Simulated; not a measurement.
**GeNH₂ (doublet): one geometry, many settings at twist about Ge1–N2 = 75.1°**

Aim: run GeNH₂ (doublet) at one geometry under a spread of methods and options, and see what each costs and gives.

The runs use an electronic-structure code, Gaussian basis; the settings change from run to run.

41 further runs of the same task are left out: 18 for a known fault of the program, 4 for a mislabelled method, 14 that didn't finish, 5 set aside as unsound or not needed.

## 1. What is computed

The geometry derives from a PBE0/def2-TZVP stationary point (not a proven minimum). One half is turned about the bond named; the halves are rigid. No spin-orbit coupling is included. The filled d shell of Ge may be among the frozen orbitals whatever the setting's name suggests; the logs give the count.

4 atoms, charge 0, spin multiplicity 2.

Atoms are counted from 1 here; the program's logs count them from 0.

Bond lengths: Ge1–N2 1.713 Å, Ge1–H3 1.581 Å, N2–H4 1.013 Å. Angles: N2–Ge1–H3 106.3°, Ge1–N2–H4 127.4°.

## 2. BCCD on ROHF/cc-pVDZ

The input, in.yaml:

```yaml
crystal:
  periodic: [false, false, false]
  atoms:
    - {symbol: Ge, position_ang: [0.008849, -0.057311, 0.286700]}
    - {symbol: N, position_ang: [0.008849, 0.192437, -1.407781]}
    - {symbol: H, position_ang: [0.008849, 1.378869, 0.947615]}
    - {symbol: H, position_ang: [-0.769564, 0.077206, -2.046406]}
basis:
  gaussian: {orbitals: cc-pVDZ, point_charges: [{charge: 1.00, position_ang: [2.801, -0.652, -0.425]}]}
magnetization: {spin_polarized: false, initial_magnetization: 1}
correlation: {method: bccd, electrons: outside_noble_gas}
scf: {lower_state_search: off}
```

Command:

```bash
$ dft run in.yaml --threads 1 --pin off --events-out ev --progress --plain --max-ram 2393MiB
```

The program printed:

```text
Functional definition: HF
  name "HF"
  cite "Fock, Z. Phys. 61, 126 (1930) doi:10.1007/BF01340294"
  parent pbe
  exchange = exact_x
  correlation = 0
these checks for a lower state are left out or cut short: stability, starts, cluster_reference, orbital_swaps, neighbouring_geometries, increment
551 factors; integrals over basis functions are off by at most 1.2e-3 eV
mean field evaluation 1: about -57979.1363 eV, gradient 3.8e1 eV
mean field evaluation 2: about -57979.1390 eV, gradient 3.8e1 eV
mean field evaluation 4: about -57983.4903 eV, gradient 3.4e0 eV
mean field evaluation 8: about -57984.2423 eV, gradient 6.4e-1 eV
mean field evaluation 16: about -57984.2501 eV, gradient 5.5e-6 eV
mean field -57984.25010214 eV, -2130.8818881174 hartree, gradient 5.5e-6 eV, S^2 0.750000; 0 other end points of the search recorded, 0 dependent functions left out
15 core orbitals not correlated: weight in the atoms' cores, before any rotation towards them, 0.996 or more for the frozen orbitals, at most 0.005 for the correlated occupied ones
reference -57984.25010214 eV, -2130.8818881174 hartree; 6, 5 occupied and 30, 31 virtual orbitals, 551 factors
second order -6.04067335 eV of doubles, -0.09529326 eV of singles
cycle   1  -6.69634092 eV  change   -5.6e-1 eV  update   1.1e-1
cycle   2  -7.03248749 eV  change   -3.4e-1 eV  update   4.8e-2
cycle   3  -7.15743982 eV  change   -1.2e-1 eV  update   4.2e-2
cycle   4  -7.16072742 eV  change   -3.3e-3 eV  update   3.0e-2
cycle   5  -7.16616043 eV  change   -5.4e-3 eV  update   2.0e-2
cycle   6  -7.14408083 eV  change    2.2e-2 eV  update   1.1e-2
cycle   7  -7.13297162 eV  change    1.1e-2 eV  update   5.1e-3
cycle   8  -7.12865359 eV  change    4.3e-3 eV  update   2.2e-3
cycle   9  -7.13002024 eV  change   -1.4e-3 eV  update   1.2e-3
cycle  10  -7.12915592 eV  change    8.6e-4 eV  update   6.6e-4
cycle  11  -7.13028223 eV  change   -1.1e-3 eV  update   4.1e-4
cycle  12  -7.12971993 eV  change    5.6e-4 eV  update   2.6e-4
cycle  13  -7.12997333 eV  change   -2.5e-4 eV  update   1.5e-4
cycle  14  -7.12987364 eV  change    1.0e-4 eV  update   7.9e-5
cycle  15  -7.12982929 eV  change    4.4e-5 eV  update   4.0e-5
cycle  16  -7.12983322 eV  change   -3.9e-6 eV  update   2.3e-5
cycle  17  -7.12983790 eV  change   -4.7e-6 eV  update   1.5e-5
cycle  18  -7.12984798 eV  change   -1.0e-5 eV  update   9.0e-6
cycle  19  -7.12984567 eV  change    2.3e-6 eV  update   4.9e-6
Total energy: -57991.37994782 eV, -2131.1439051131 hartree
Checks for a lower state left out: stability, starts, cluster_reference, orbital_swaps, neighbouring_geometries, increment
```

It took 1.4 s on 1 thread of Intel Xeon Platinum 8488C, shared host.

From the report: correlation -7.1298 eV; largest double amplitude 0.07.

## 3. MP2 on ROHF/cc-pVDZ

in.yaml, as its differences from that of step 2:

```diff
@@ -8,5 +8,4 @@
 basis:
-  gaussian: {orbitals: cc-pVDZ, point_charges: [{charge: 1.00, position_ang: [2.801, -0.652, -0.425]}]}
+  gaussian: {orbitals: cc-pVDZ}
 magnetization: {spin_polarized: false, initial_magnetization: 1}
-correlation: {method: bccd, electrons: outside_noble_gas}
-scf: {lower_state_search: off}
+correlation: {method: mp2, electrons: outside_noble_gas}
```

Launched as before.

The program printed:

```text
Functional definition: HF
  name "HF"
  cite "Fock, Z. Phys. 61, 126 (1930) doi:10.1007/BF01340294"
  parent pbe
  exchange = exact_x
  correlation = 0
551 factors; integrals over basis functions are off by at most 1.2e-3 eV
mean field evaluation 1: about -57978.8300 eV, gradient 3.8e1 eV
mean field evaluation 2: about -57978.8326 eV, gradient 3.8e1 eV
mean field evaluation 4: about -57983.0589 eV, gradient 3.3e0 eV
mean field evaluation 8: about -57983.6667 eV, gradient 2.2e0 eV
mean field evaluation 16: about -57983.7687 eV, gradient 2.0e-5 eV
mean field evaluation 32: about -57981.9561 eV, gradient 7.3e0 eV
mean field -57983.76871928 eV, -2130.8641976236 hartree, gradient 2.0e-6 eV, S^2 0.750000; 6 other end points of the search recorded, 0 dependent functions left out
mean field evaluation 64: about -57983.8639 eV, gradient 6.6e-1 eV
15 core orbitals not correlated: weight in the atoms' cores, before any rotation towards them, 0.996 or more for the frozen orbitals, at most 0.005 for the correlated occupied ones
reference -57983.76871928 eV, -2130.8641976236 hartree; 6, 5 occupied and 30, 31 virtual orbitals, 551 factors
second order -5.98916135 eV of doubles, -0.09574683 eV of singles
Total energy: -57989.85362746 eV, -2131.0878138745 hartree
```

Wall time 2.3 s (1 thread of Intel Xeon Platinum 8488C, shared host).

## 4. MP2 on ROHF/cc-pVDZ

in.yaml, as its differences from that of step 3:

```diff
@@ -8,3 +8,3 @@
 basis:
-  gaussian: {orbitals: cc-pVDZ}
+  gaussian: {orbitals: cc-pVDZ, point_charges: [{charge: 1.00, position_ang: [4.652, 0.653, 0.510]}]}
 magnetization: {spin_polarized: false, initial_magnetization: 1}
```

Launched as before.

The program printed:

```text
Functional definition: HF
  name "HF"
  cite "Fock, Z. Phys. 61, 126 (1930) doi:10.1007/BF01340294"
  parent pbe
  exchange = exact_x
  correlation = 0
551 factors; integrals over basis functions are off by at most 1.2e-3 eV
mean field evaluation 1: about -57978.9232 eV, gradient 3.8e1 eV
mean field evaluation 2: about -57978.9258 eV, gradient 3.8e1 eV
mean field evaluation 4: about -57983.1011 eV, gradient 3.3e0 eV
mean field evaluation 8: about -57983.7289 eV, gradient 2.3e0 eV
mean field evaluation 16: about -57983.8407 eV, gradient 2.3e-5 eV
mean field evaluation 32: about -57982.0096 eV, gradient 7.2e0 eV
mean field -57983.84070616 eV, -2130.8668430926 hartree, gradient 2.2e-6 eV, S^2 0.750000; 7 other end points of the search recorded, 0 dependent functions left out
mean field evaluation 64: about -57984.0224 eV, gradient 1.9e-1 eV
mean field evaluation 96: about -57983.8010 eV, gradient 2.5e0 eV
15 core orbitals not correlated: weight in the atoms' cores, before any rotation towards them, 0.996 or more for the frozen orbitals, at most 0.005 for the correlated occupied ones
reference -57983.84070616 eV, -2130.8668430926 hartree; 6, 5 occupied and 30, 31 virtual orbitals, 551 factors
second order -6.00105877 eV of doubles, -0.09501734 eV of singles
Total energy: -57989.93678227 eV, -2131.0908697577 hartree
```

It took 2.3 s on 1 thread of Intel Xeon Platinum 8488C, shared host.

## 5. HF/6-31G

The input, in.yaml:

```yaml
crystal:
  periodic: [false, false, false]
  atoms:
    - {symbol: Ge, position_ang: [0.008849, -0.057311, 0.286700]}
    - {symbol: N, position_ang: [0.008849, 0.192437, -1.407781]}
    - {symbol: H, position_ang: [0.008849, 1.378869, 0.947615]}
    - {symbol: H, position_ang: [-0.769564, 0.077206, -2.046406]}
basis:
  gaussian: {orbitals: 6-31G}
magnetization: {spin_polarized: true, initial_magnetization: 1}
hamiltonian: {xc: hf}
scf: {lower_state_search: light}
output: {orbitals: {seedname: orbitals}}
```

Same command.

The program printed:

```text
Functional definition: HF
  name "HF"
  cite "Fock, Z. Phys. 61, 126 (1930) doi:10.1007/BF01340294"
  parent pbe
  exchange = exact_x
  correlation = 0
449 factors; integrals over basis functions are off by at most 4.8e-4 eV
mean field evaluation 1: about -57969.7651 eV, gradient 2.8e1 eV
mean field evaluation 2: about -57969.7683 eV, gradient 2.8e1 eV
mean field evaluation 4: about -57974.0649 eV, gradient 2.8e0 eV
mean field evaluation 8: about -57974.7182 eV, gradient 5.7e-1 eV
mean field evaluation 16: about -57974.7569 eV, gradient 2.0e-5 eV
mean field evaluation 32: about -57974.4459 eV, gradient 1.2e0 eV
mean field evaluation 64: about -57974.2337 eV, gradient 1.6e0 eV
mean field evaluation 96: about -57972.3731 eV, gradient 1.1e0 eV
mean field evaluation 128: about -57968.9859 eV, gradient 3.2e1 eV
mean field -57974.75685440 eV, -2130.5330176976 hartree, gradient 2.1e-5 eV, S^2 0.811982; 2 other end points of the search recorded, 0 dependent functions left out
reference -57974.75685440 eV, -2130.5330176976 hartree; 21, 20 occupied and 21, 22 virtual orbitals, 449 factors
Total energy: -57974.75685440 eV, -2130.5330176976 hartree
```

Wall time 1.5 s (1 thread of Intel Xeon Platinum 8488C, shared host).

From the report: ⟨S²⟩ of the determinant 0.812 (pure doublet: 0.75).

## 6. CASSCF(3,5)/cc-pVDZ

The input, in.yaml:

```yaml
crystal:
  periodic: [false, false, false]
  atoms:
    - {symbol: Ge, position_ang: [0.008849, -0.057311, 0.286700]}
    - {symbol: N, position_ang: [0.008849, 0.192437, -1.407781]}
    - {symbol: H, position_ang: [0.008849, 1.378869, 0.947615]}
    - {symbol: H, position_ang: [-0.769564, 0.077206, -2.046406]}
basis:
  gaussian: {orbitals: cc-pVDZ}
magnetization: {spin_polarized: false, initial_magnetization: 1}
correlation: {active_space: {window: {electrons: 3, orbitals: 5}}}
scf: {lower_state_search: off}
```

Same command.

The program printed:

```text
Functional definition: HF
  name "HF"
  cite "Fock, Z. Phys. 61, 126 (1930) doi:10.1007/BF01340294"
  parent pbe
  exchange = exact_x
  correlation = 0
these checks for a lower state are left out or cut short: stability, starts, cluster_reference, orbital_swaps, neighbouring_geometries, increment
551 factors; integrals over basis functions are off by at most 1.2e-3 eV
mean field evaluation 1: about -57978.8300 eV, gradient 3.8e1 eV
mean field evaluation 2: about -57978.8326 eV, gradient 3.8e1 eV
mean field evaluation 4: about -57983.0589 eV, gradient 3.3e0 eV
mean field evaluation 8: about -57983.6667 eV, gradient 2.2e0 eV
mean field evaluation 16: about -57983.7687 eV, gradient 2.0e-5 eV
mean field -57983.76871928 eV, -2130.8641976236 hartree, gradient 2.0e-6 eV, S^2 0.750000; 0 other end points of the search recorded, 0 dependent functions left out
reference -57983.76871928 eV, -2130.8641976236 hartree; 21, 20 occupied and 30, 31 virtual orbitals, 551 factors
state -57984.46531646 eV, -2130.8897970977 hartree
Total energy: -57984.46531646 eV, -2130.8897970977 hartree
Checks for a lower state left out: stability, starts, cluster_reference, orbital_swaps, neighbouring_geometries, increment
```

Wall time 1.3 s (1 thread of Intel Xeon Platinum 8488C, shared host).

From the report: 50 determinants; active occupations 1.93, 1.00, 0.05, 0.02, 0.00.

## 7. MP2 on ROHF/cc-pVDZ

in.yaml, as its differences from that of step 6:

```diff
@@ -10,3 +10,3 @@
 magnetization: {spin_polarized: false, initial_magnetization: 1}
-correlation: {active_space: {window: {electrons: 3, orbitals: 5}}}
-scf: {lower_state_search: off}
+correlation: {method: mp2, electrons: outside_noble_gas}
+output: {forces: true}
```

The command is unchanged.

The program printed:

```text
Functional definition: HF
  name "HF"
  cite "Fock, Z. Phys. 61, 126 (1930) doi:10.1007/BF01340294"
  parent pbe
  exchange = exact_x
  correlation = 0
551 factors; integrals over basis functions are off by at most 1.2e-3 eV
mean field evaluation 1: about -57978.8300 eV, gradient 3.8e1 eV
mean field evaluation 2: about -57978.8326 eV, gradient 3.8e1 eV
mean field evaluation 4: about -57983.0589 eV, gradient 3.3e0 eV
mean field evaluation 8: about -57983.6667 eV, gradient 2.2e0 eV
mean field evaluation 16: about -57983.7687 eV, gradient 2.0e-5 eV
mean field evaluation 32: about -57981.9561 eV, gradient 7.3e0 eV
mean field -57983.76871928 eV, -2130.8641976236 hartree, gradient 2.0e-6 eV, S^2 0.750000; 6 other end points of the search recorded, 0 dependent functions left out
mean field evaluation 64: about -57983.8639 eV, gradient 6.6e-1 eV
15 core orbitals not correlated: weight in the atoms' cores, before any rotation towards them, 0.996 or more for the frozen orbitals, at most 0.005 for the correlated occupied ones
reference -57983.76871928 eV, -2130.8641976236 hartree; 6, 5 occupied and 30, 31 virtual orbitals, 551 factors
second order -5.98916135 eV of doubles, -0.09574683 eV of singles
the calculation of the forces begins
Total energy: -57989.85362746 eV, -2131.0878138745 hartree
Atom 0 at     0.008849    -0.057311     0.286700 Å, force    -0.001506    -0.872383     2.320103 eV/Å
Atom 1 at     0.008849     0.192437    -1.407781 Å, force     0.039670     0.878244    -1.535624 eV/Å
Atom 2 at     0.008849     1.378869     0.947615 Å, force     0.139451     0.233461    -0.220072 eV/Å
Atom 3 at    -0.769564     0.077206    -2.046406 Å, force    -0.177615    -0.239322    -0.564408 eV/Å
Dipole moment:    -0.274854     0.039243    -0.013326 e Å
```

Run time: 3 s. Hardware: 1 thread of Intel Xeon Platinum 8488C, shared host.

## 8. MP2 on UHF/cc-pVDZ

in.yaml, as its differences from that of step 7:

```diff
@@ -9,4 +9,4 @@
   gaussian: {orbitals: cc-pVDZ}
-magnetization: {spin_polarized: false, initial_magnetization: 1}
-correlation: {method: mp2, electrons: outside_noble_gas}
-output: {forces: true}
+magnetization: {spin_polarized: true, initial_magnetization: 1}
+correlation: {method: mp2, electrons: valence}
+scf: {lower_state_search: off}
```

Same command.

The program printed:

```text
Functional definition: HF
  name "HF"
  cite "Fock, Z. Phys. 61, 126 (1930) doi:10.1007/BF01340294"
  parent pbe
  exchange = exact_x
  correlation = 0
these checks for a lower state are left out or cut short: stability, starts, cluster_reference, orbital_swaps, neighbouring_geometries, increment
551 factors; integrals over basis functions are off by at most 1.2e-3 eV
mean field evaluation 1: about -57979.0556 eV, gradient 2.8e1 eV
mean field evaluation 2: about -57979.0583 eV, gradient 2.8e1 eV
mean field evaluation 4: about -57983.2691 eV, gradient 3.0e0 eV
mean field evaluation 8: about -57983.9180 eV, gradient 6.0e-1 eV
mean field evaluation 16: about -57983.9661 eV, gradient 5.2e-4 eV
mean field -57983.96611161 eV, -2130.8714516579 hartree, gradient 2.7e-6 eV, S^2 0.856733; 0 other end points of the search recorded, 0 dependent functions left out
10 core orbitals not correlated: weight in the atoms' cores, before any rotation towards them, 1.000 or more for the frozen orbitals, at most 0.000 for the correlated occupied ones
reference -57983.96611161 eV, -2130.8714516579 hartree; 11, 10 occupied and 30, 31 virtual orbitals, 551 factors
second order -6.39119609 eV of doubles, -0.00000000 eV of singles
Total energy: -57990.35730771 eV, -2131.1063237823 hartree
Checks for a lower state left out: stability, starts, cluster_reference, orbital_swaps, neighbouring_geometries, increment
```

Run time: 0.69 s. Hardware: 1 thread of Intel Xeon Platinum 8488C, shared host.

From the report: ⟨S²⟩ of the determinant 0.857 (pure doublet: 0.75).

## 9. CASSCF(3,7)/cc-pVDZ

in.yaml, as its differences from that of step 8:

```diff
@@ -9,4 +9,3 @@
   gaussian: {orbitals: cc-pVDZ}
-magnetization: {spin_polarized: true, initial_magnetization: 1}
-correlation: {method: mp2, electrons: valence}
-scf: {lower_state_search: off}
+magnetization: {spin_polarized: false, initial_magnetization: 1}
+correlation: {active_space: {window: {electrons: 3, orbitals: 7}, states: [{multiplicity: 2, weights: [1, 1, 1, 0.5]}], root: 3}}
```

The command is unchanged.

The program printed:

```text
Functional definition: HF
  name "HF"
  cite "Fock, Z. Phys. 61, 126 (1930) doi:10.1007/BF01340294"
  parent pbe
  exchange = exact_x
  correlation = 0
998 factors; integrals over basis functions are off by at most 1.8e-7 eV
mean field evaluation 1: about -57978.8022 eV, gradient 3.8e1 eV
mean field evaluation 2: about -57978.8328 eV, gradient 3.8e1 eV
mean field evaluation 4: about -57983.0572 eV, gradient 3.3e0 eV
mean field evaluation 8: about -57983.6741 eV, gradient 2.1e0 eV
mean field evaluation 16: about -57983.7689 eV, gradient 1.4e-5 eV
mean field evaluation 32: about -57982.8902 eV, gradient 6.6e0 eV
mean field -57983.76893986 eV, -2130.8642057298 hartree, gradient 1.7e-6 eV, S^2 0.750000; 6 other end points of the search recorded, 0 dependent functions left out
reference -57983.76893986 eV, -2130.8642057298 hartree; 21, 20 occupied and 30, 31 virtual orbitals, 998 factors
state -57984.35008958 eV, -2130.8855625880 hartree
state -57982.62560476 eV, -2130.8221889396 hartree
state -57981.36266766 eV, -2130.7757768574 hartree
state -57980.20176805 eV, -2130.7331145835 hartree
Total energy: -57980.20176805 eV, -2130.7331145835 hartree
```

It took 6.5 s on 1 thread of Intel Xeon Platinum 8488C, shared host.

From the report: 147 determinants; active occupations (of the averaged states) 1.46, 1.02, 0.47, 0.03, 0.01, 0.01, 0.00.

## 10. CCSD(T) on UHF/cc-pVDZ

in.yaml, as its differences from that of step 9:

```diff
@@ -9,3 +9,4 @@
   gaussian: {orbitals: cc-pVDZ}
-magnetization: {spin_polarized: false, initial_magnetization: 1}
-correlation: {active_space: {window: {electrons: 3, orbitals: 7}, states: [{multiplicity: 2, weights: [1, 1, 1, 0.5]}], root: 3}}
+magnetization: {spin_polarized: true, initial_magnetization: 1}
+correlation: {method: ccsd_t, electrons: outside_noble_gas}
+scf: {lower_state_search: off}
```

The command is unchanged.

The program printed:

```text
Functional definition: HF
  name "HF"
  cite "Fock, Z. Phys. 61, 126 (1930) doi:10.1007/BF01340294"
  parent pbe
  exchange = exact_x
  correlation = 0
these checks for a lower state are left out or cut short: stability, starts, cluster_reference, orbital_swaps, neighbouring_geometries, increment
551 factors; integrals over basis functions are off by at most 1.2e-3 eV
mean field evaluation 1: about -57979.0556 eV, gradient 2.8e1 eV
mean field evaluation 2: about -57979.0583 eV, gradient 2.8e1 eV
mean field evaluation 4: about -57983.2691 eV, gradient 3.0e0 eV
mean field evaluation 8: about -57983.9180 eV, gradient 6.0e-1 eV
mean field evaluation 16: about -57983.9661 eV, gradient 5.2e-4 eV
mean field -57983.96611161 eV, -2130.8714516579 hartree, gradient 2.7e-6 eV, S^2 0.856733; 0 other end points of the search recorded, 0 dependent functions left out
15 core orbitals not correlated: weight in the atoms' cores, before any rotation towards them, 0.996 or more for the frozen orbitals, at most 0.005 for the correlated occupied ones
reference -57983.96611161 eV, -2130.8714516579 hartree; 6, 5 occupied and 30, 31 virtual orbitals, 551 factors
second order -5.88528407 eV of doubles, -0.00000000 eV of singles
cycle   1  -6.39815137 eV  change   -5.1e-1 eV  update   9.9e-2
cycle   2  -6.71736898 eV  change   -3.2e-1 eV  update   4.6e-2
cycle   3  -6.84785621 eV  change   -1.3e-1 eV  update   3.9e-2
cycle   4  -6.90258237 eV  change   -5.5e-2 eV  update   2.6e-2
cycle   5  -6.93051624 eV  change   -2.8e-2 eV  update   1.4e-2
cycle   6  -6.94770997 eV  change   -1.7e-2 eV  update   7.4e-3
cycle   7  -6.94933673 eV  change   -1.6e-3 eV  update   3.6e-3
cycle   8  -6.95348092 eV  change   -4.1e-3 eV  update   2.3e-3
cycle   9  -6.95314578 eV  change    3.4e-4 eV  update   1.4e-3
cycle  10  -6.95386239 eV  change   -7.2e-4 eV  update   7.5e-4
cycle  11  -6.95431093 eV  change   -4.5e-4 eV  update   4.0e-4
cycle  12  -6.95405276 eV  change    2.6e-4 eV  update   1.8e-4
cycle  13  -6.95402014 eV  change    3.3e-5 eV  update   8.0e-5
cycle  14  -6.95396917 eV  change    5.1e-5 eV  update   3.6e-5
cycle  15  -6.95398181 eV  change   -1.3e-5 eV  update   2.1e-5
cycle  16  -6.95398440 eV  change   -2.6e-6 eV  update   1.2e-5
perturbative correction -0.24681617 eV, -0.0090703271 hartree
Total energy: -57991.16691219 eV, -2131.1360761982 hartree
Checks for a lower state left out: stability, starts, cluster_reference, orbital_swaps, neighbouring_geometries, increment
```

Wall time 1.2 s (1 thread of Intel Xeon Platinum 8488C, shared host).

From the report: ⟨S²⟩ of the determinant 0.857 (pure doublet: 0.75); correlation -7.2008 eV; T1 0.067; largest double amplitude 0.08.

## 11. The runs in one table

Where basis and cores are those of an earlier RCCSDT(Q)/cc-pVDZ run (-57991.2605 eV), and the state is the same kind, the miss against it is given.

```tsv
level	correlated	functions	energy (eV)	from RCCSDT(Q) (meV)	time
BCCD on ROHF/cc-pVDZ (beside a point charge)	outside noble gas	51	-57991.3799		1.4 s
MP2 on ROHF/cc-pVDZ	outside noble gas	51	-57989.8536	1406.9	2.3 s
MP2 on ROHF/cc-pVDZ (beside a point charge)	outside noble gas	51	-57989.9368		2.3 s
HF/6-31G		42	-57974.7569		1.5 s
CASSCF(3,5)/cc-pVDZ		51	-57984.4653	6795.2	1.3 s
MP2 on ROHF/cc-pVDZ	outside noble gas	51	-57989.8536	1406.9	3 s
MP2 on UHF/cc-pVDZ	valence	51	-57990.3573		0.69 s
CASSCF(3,7)/cc-pVDZ (excited root 3 of an average)		51	-57980.2018		6.5 s
CCSD(T) on UHF/cc-pVDZ	outside noble gas	51	-57991.1669	93.6	1.2 s
```

## 12. Summary of results

| quantity | value |
| --- | --- |
| runs | 9 |
| quickest | MP2 on UHF/cc-pVDZ, 0.69 s |
| slowest | CASSCF(3,7)/cc-pVDZ (excited root 3 of an average), 6.5 s |

**Reading.** Total energies in different bases, with other cores or another treatment of relativity can't be set against each other. CASSCF(3,7)/cc-pVDZ (excited root 3 of an average) took 9 times as long as MP2 on UHF/cc-pVDZ; the jobs differ in more than the method. Among the correlated runs with a miss given, it spans +94 to +1407 meV. Hartree-Fock, CASSCF and CASCI lack dynamic correlation by design.
